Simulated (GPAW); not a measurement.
Wanted: an ASE script for a GPAW 26.7.0 run.

```
Task                : relaxation of cell and atoms
Functional          : PBEsol
Potentials or basis : PAW data sets generated in the run's folder for this functional
Cutoff              : 600 eV
Basis               : pw
k mesh              : 6 × 6 × 6
Occupations         : fermi-dirac, width 0.05 eV
Spin                : collinear spin, ferromagnetic start
Starting moments    : [0.6, 2.0, 2.0, 2.0] μB
Maxiter             : 150
Optimizer           : BFGS
Fmax                : 0.02 eV/Å
Max steps           : 60
Convergence         : density=1e-05 forces=0.0001
```

Crystal: Co3Ir.

```
Ir Co
1.0
     3.58256    0.00000    0.00000
     0.00000    3.58256    0.00000
     0.00000    0.00000    3.58256
Ir Co
1 3
Direct
  0.00000 0.00000 0.00000
  0.50000 0.50000 0.00000
  0.50000 0.00000 0.50000
  0.00000 0.50000 0.50000
```

The cell comes from a database or a generator and needn't be the stable form of this composition.

One way to write it, as run:

run.py

```python
from ase import Atoms
from ase.filters import FrechetCellFilter
from ase.io import write
from ase.optimize import BFGS
from gpaw import GPAW, PW, setup_paths

setup_paths.insert(0, '.')

atoms = Atoms(['Ir', 'Co', 'Co', 'Co'],
              cell=[[3.582561, 0.0, 0.0],
                    [0.0, 3.582561, 0.0],
                    [0.0, 0.0, 3.582561]],
              scaled_positions=[[0.0, 0.0, 0.0],
                                [0.5, 0.5, 0.0],
                                [0.5, 0.0, 0.5],
                                [0.0, 0.5, 0.5]],
              pbc=True)
atoms.set_initial_magnetic_moments([0.6, 2.0, 2.0, 2.0])

calc = GPAW(mode=PW(600),
            xc='PBEsol',
            kpts={'size': (6, 6, 6), 'gamma': True},
            occupations={'name': 'fermi-dirac', 'width': 0.05},
            nbands=41,
            convergence={'density': 1e-05, 'forces': 0.0001},
            maxiter=150,
            txt='gpaw.txt')
atoms.calc = calc
opt = BFGS(FrechetCellFilter(atoms), trajectory='relax.traj', logfile='-')
done = opt.run(fmax=0.02, steps=60)
calc.write('gs.gpw')
write('result.traj', atoms)
print('Converged:', done)
print('Cell:', atoms.cell.cellpar().round(4))
print('Volume:', round(atoms.get_volume(), 4))
print(atoms.get_scaled_positions().round(5))
```

Potentials or basis: PAW data sets generated in the run's folder for this functional, pw.

The run is started by

```bash
$ gpaw-setup -f PBEsol Co Ir
$ OMP_NUM_THREADS=1 python run.py
```

It gave:

```
Relaxed volume                         : 11.21 Å³/atom
Relaxed cell                           : a = 3.553 Å, b = 3.553 Å, c = 3.553 Å, α = 90.00°, β = 90.00°, γ = 90.00°
Space group after relaxing (to 0.05 Å) : Pm-3m (No. 221)
Energy gained by relaxing              : 4.6 meV/atom
Ionic steps                            : 4
Pressure after relaxing                : 0.0 GPa
Band gap on the k mesh                 : none (metal or under the smearing width)
Net moment                             : 3.55 μB per cell
Site moments                           : Ir +0.30; Co +1.12 μB
```

Caveat: each step starts from the last one's moments, so a moment once lost doesn't come back; the real-space grid changes only in steps as the cell moves.

It took 2.1 min on 1 thread of AMD EPYC 9R45 96-Core Processor (Zen 5) (shared host), peak memory 0.35 GiB.
